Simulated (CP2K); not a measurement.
**C2H5Br (bromoethane) at MNDOD**

Aim: the energy change on altering one bond length of C2H5Br (bromoethane) at MNDOD, from 2 runs. 

Program for the calculation: CP2K 2026.2.

1 further run of the same task is left out (set aside as unsound or not needed).

**Experimental background.**

From NIST CCCBDB, for the gas: dipole moment 2.03 D.

The results are compared with them further down.

### 1 The system as given

C2H5Br: 8 atoms, total charge 0, spin state singlet. As SMILES, `CCBr`. The shape is that of a PBE0-D4/def2-TZVP optimisation.

Bond lengths: C1–C2 1.506 Å, C2–Br3 1.950 Å, C1–H4 1.095 Å, C1–H5 1.091 Å, C1–H6 1.091 Å, C2–H7 1.088 Å, C2–H8 1.088 Å. Some angles: C1–C2–Br3 111.6°, C1–C2–H7 112.5°, C1–C2–H8 112.5°, Br3–C2–H7 105.3°, Br3–C2–H8 105.3°, C2–C1–H4 109.4°, C2–C1–H5 111.3°, C2–C1–H6 111.3°, H7–C2–H8 109.2°, H4–C1–H5 108.3°.

### 2 Energy and forces at MNDOD

job.inp

```
&GLOBAL
 PROJECT_NAME job
 RUN_TYPE ENERGY_FORCE
 PRINT_LEVEL MEDIUM
&END

&FORCE_EVAL
 METHOD Quickstep
 &DFT
  CHARGE 0
  MULTIPLICITY 1
  &QS
   METHOD MNDOD
   EPS_DEFAULT 1.0E-10
   &SE
    &COULOMB
     CUTOFF [angstrom] 50
     RC_RANGE [angstrom] 0
    &END
    &EXCHANGE
     CUTOFF [angstrom] 50
     RC_RANGE [angstrom] 0
    &END
   &END
  &END
  &POISSON
   PERIODIC NONE
   POISSON_SOLVER ANALYTIC
  &END
  &SCF
   SCF_GUESS ATOMIC
   EPS_SCF 1.0E-06
   MAX_SCF 80
   ADDED_MOS 4
   &DIAGONALIZATION
    ALGORITHM STANDARD
   &END
   &MIXING
    METHOD DIRECT_P_MIXING
    ALPHA 0.4
   &END
  &END
  &PRINT
   &MOMENTS
    PERIODIC F
    REFERENCE COM
    MAX_MOMENT 1
   &END
   &MO ON
    ENERGIES T
    OCCUPATION_NUMBERS T
    NDIGITS 6
    &EACH
     QS_SCF 0
    &END
    ADD_LAST NUMERIC
   &END
   &HIRSHFELD OFF
   &END
  &END
 &END
 &SUBSYS
  &CELL
   ABC [angstrom] 11.4 10.7 10.2
   PERIODIC NONE
  &END
  &COORD
   C     -0.429100     0.590100    -0.328800
   C      0.243000    -0.639200     0.222500
   Br     1.994500    -0.223400     0.972400
   H     -1.406200     0.316400    -0.739300
   H      0.162900     1.040400    -1.126700
   H     -0.582800     1.339300     0.449000
   H      0.428800    -1.390300    -0.542500
   H     -0.318900    -1.090600     1.037600
  &END
  &TOPOLOGY
   &CENTER_COORDINATES
   &END
  &END
 &END
 &PRINT
  &FORCES ON
  &END
 &END
&END
```

The run is started by

```console
$ OMP_NUM_THREADS=1 cp2k.psmp -i job.inp -o job.out
```

What it wrote:

```text
CP2K| version string:                                       CP2K version 2026.2
[...]
 GLOBAL| Method name                                                        CP2K
[...]
 GLOBAL| Run type                                                   ENERGY_FORCE
[...]
                             - Atoms:                                          8
[...]
                             - Spherical basis functions:                     22
[...]
 Number of electrons:                                                         20
[...]
     1 P_Mix/Diag. 0.40E+00    0.0     0.73914624       -16.5397415077 -1.65E+01
[...]
    15 DIIS/Diag.  0.18E-06    0.0     0.00000057       -21.1698368462 -3.69E-12
  *** SCF run converged in    15 steps ***
  Core-core repulsion energy [eV]:                            980.02587901481706
  Core Hamiltonian energy [eV]:                              -894.12365568531982
  Two-electron integral energy [eV]:                        -1323.92555986381535
  Electronic energy [eV]:                                   -1556.08643561722738
  Total energy [eV]:                                         -576.06055660241043
  Atomic reference energy [eV]:                               575.45061956852885
  Heat of formation [kcal/mol]:                               -14.06548325867756
[...]
 SE_DIPOLE| Moment [Debye]          1.90746599       0.28706583       0.84813314
 SE_DIPOLE| Derivative [a.u.]       0.00000000       0.00000000       0.00000000
 ENERGY| Total FORCE_EVAL ( QS ) energy [hartree]            -21.169836846192666
 FORCES| Atomic forces [hartree/bohr]
 FORCES|   Atom     x               y               z               |f|
 FORCES|      1  2.84677092E-04 -2.11025504E-03  5.48859062E-04   2.19896877E-03
 FORCES|      2  2.25632355E-02  5.66352460E-03  9.58738883E-03   2.51613421E-02
 FORCES|      3 -4.58376148E-03 -1.18021200E-03 -1.94276729E-03   5.11645526E-03
 FORCES|      4 -1.21861600E-02 -1.92572921E-03 -5.40149068E-03   1.34680002E-02
 FORCES|      5  6.65581264E-03  7.34218377E-03 -1.20359439E-02   1.55907489E-02
 FORCES|      6 -3.70678701E-03  1.14940351E-02  9.85274180E-03   1.55862001E-02
 FORCES|      7  1.33554998E-03 -1.19886540E-02 -1.26624965E-02   1.74885773E-02
 FORCES|      8 -1.03625668E-02 -7.29489326E-03  1.20537087E-02   1.74897156E-02
 FORCES| Sum    -7.97972799E-17  1.70002901E-16 -3.60822483E-16
 FORCES| Total atomic force                                       4.06769537E-16
[...]
```

It took 1.1 s on 1 thread of Intel Xeon Platinum 8488C (Sapphire Rapids), shared host; peak memory 0.18 GiB.

### 3 The distorted shape, same level

molecule.inp

```
&GLOBAL
 PROJECT_NAME molecule
 RUN_TYPE ENERGY_FORCE
 PRINT_LEVEL MEDIUM
&END

&FORCE_EVAL
 METHOD Quickstep
 &DFT
  CHARGE 0
  MULTIPLICITY 1
  &QS
   METHOD MNDOD
   EPS_DEFAULT 1.0E-10
   &SE
    &COULOMB
     CUTOFF [angstrom] 50
     RC_RANGE [angstrom] 0
    &END
    &EXCHANGE
     CUTOFF [angstrom] 50
     RC_RANGE [angstrom] 0
    &END
   &END
  &END
  &POISSON
   PERIODIC NONE
   POISSON_SOLVER ANALYTIC
  &END
  &SCF
   SCF_GUESS ATOMIC
   EPS_SCF 1.0E-06
   MAX_SCF 80
   ADDED_MOS 4
   &DIAGONALIZATION
    ALGORITHM STANDARD
   &END
   &MIXING
    METHOD DIRECT_P_MIXING
    ALPHA 0.4
   &END
  &END
  &PRINT
   &MOMENTS
    PERIODIC F
    REFERENCE COM
    MAX_MOMENT 1
   &END
   &MO ON
    ENERGIES T
    OCCUPATION_NUMBERS T
    NDIGITS 6
    &EACH
     QS_SCF 0
    &END
    ADD_LAST NUMERIC
   &END
   &HIRSHFELD OFF
   &END
  &END
 &END
 &SUBSYS
  &CELL
   ABC [angstrom] 11.4 10.7 10.1
   PERIODIC NONE
  &END
  &COORD
   C     -0.485268     0.544978    -0.247322
   C      0.186832    -0.684322     0.303978
   Br     1.938332    -0.268522     1.053878
   H     -1.462368     0.271278    -0.657822
   H      0.106732     0.995278    -1.045222
   H     -0.638968     1.294178     0.530478
   H      0.372632    -1.435422    -0.461022
   H     -0.318900    -1.090600     1.037600
  &END
  &TOPOLOGY
   &CENTER_COORDINATES
   &END
  &END
 &END
 &PRINT
  &FORCES ON
  &END
 &END
&END
```

The run is started by

```console
$ OMP_NUM_THREADS=1 cp2k.psmp -i molecule.inp > molecule.out 2>&1
```

What it wrote:

```text
CP2K| version string:                                       CP2K version 2026.2
[...]
 GLOBAL| Method name                                                        CP2K
[...]
 GLOBAL| Run type                                                   ENERGY_FORCE
[...]
                             - Atoms:                                          8
[...]
                             - Spherical basis functions:                     22
[...]
 Number of electrons:                                                         20
[...]
     1 P_Mix/Diag. 0.40E+00    0.0     0.73920432       -16.4698557537 -1.65E+01
[...]
    15 DIIS/Diag.  0.16E-06    0.0     0.00000057       -21.1559828768 -3.77E-12
  *** SCF run converged in    15 steps ***
  Core-core repulsion energy [eV]:                            985.83407247715388
  Core Hamiltonian energy [eV]:                              -895.16494500645115
  Two-electron integral energy [eV]:                        -1332.70539678568161
  Electronic energy [eV]:                                   -1561.51764339929196
  Total energy [eV]:                                         -575.68357092213807
  Atomic reference energy [eV]:                               575.45061956852885
  Heat of formation [kcal/mol]:                                -5.37198625803200
[...]
 SE_DIPOLE| Moment [Debye]          1.91085565       0.28772140       0.84108577
 SE_DIPOLE| Derivative [a.u.]       0.00000000       0.00000000       0.00000000
 ENERGY| Total FORCE_EVAL ( QS ) energy [hartree]            -21.155982876756301
 FORCES| Atomic forces [hartree/bohr]
 FORCES|   Atom     x               y               z               |f|
 FORCES|      1  4.38419492E-04  1.49592686E-03 -2.85195406E-03   3.25017704E-03
 FORCES|      2  7.19177076E-02  4.53618283E-02 -6.34458027E-02   1.06090631E-01
 FORCES|      3 -6.52190463E-04  1.44857301E-04 -1.68986348E-03   1.81713362E-03
 FORCES|      4 -1.22851124E-02 -1.88498579E-03 -5.46947283E-03   1.35791123E-02
 FORCES|      5  6.48428052E-03  7.57246513E-03 -1.21159090E-02   1.56902317E-02
 FORCES|      6 -3.72821571E-03  1.15782492E-02  9.90245709E-03   1.56848367E-02
 FORCES|      7  3.39747478E-03 -1.23784341E-02 -1.69387386E-02   2.12529840E-02
 FORCES|      8 -6.55723638E-02 -5.18899069E-02  9.26092835E-02   1.24774904E-01
 FORCES| Sum    -1.24900090E-16  2.77555756E-17  1.11022302E-16
 FORCES| Total atomic force                                       1.69399989E-16
[...]
```

Run time: 1.1 s. Hardware: 1 thread of Intel Xeon Platinum 8488C (Sapphire Rapids), shared host; peak memory 0.18 GiB.

### 4 Results

At MNDOD:

| quantity | value |
| --- | --- |
| first shape: total energy | -21.16984 Eh |
| first shape: dipole moment | 2.11 D |
| first shape: HOMO energy | -10.24 eV |
| first shape: LUMO energy | 0.57 eV |
| first shape: HOMO–LUMO gap | 10.81 eV |
| first shape: heat of formation at this unrelaxed shape | -14.1 kcal/mol |
| first shape: largest force on an atom | 1.294 eV/Å |
| distorted shape: total energy | -21.15598 Eh |
| distorted shape: dipole moment | 2.11 D |
| distorted shape: HOMO energy | -10.25 eV |
| distorted shape: LUMO energy | 0.54 eV |
| distorted shape: HOMO–LUMO gap | 10.79 eV |
| distorted shape: heat of formation at this unrelaxed shape | -5.4 kcal/mol |
| distorted shape: largest force on an atom | 6.416 eV/Å |
| energy change with the C2–H8 bond shortened from 1.088 to 0.979 Å | 0.377 eV |

With the C2–H8 bond shortened from 1.088 to 0.979 Å the energy rises by 0.38 eV (8.7 kcal/mol). The first shape isn't relaxed at this level, so the change isn't measured from a minimum. The largest force (first shape) is 1.29 eV/Å: the shape isn't a stationary point for this species at this level. Experiment gives 2.03 D for the dipole moment (NIST CCCBDB), so the computed value is 0.08 D (4 %) too high.
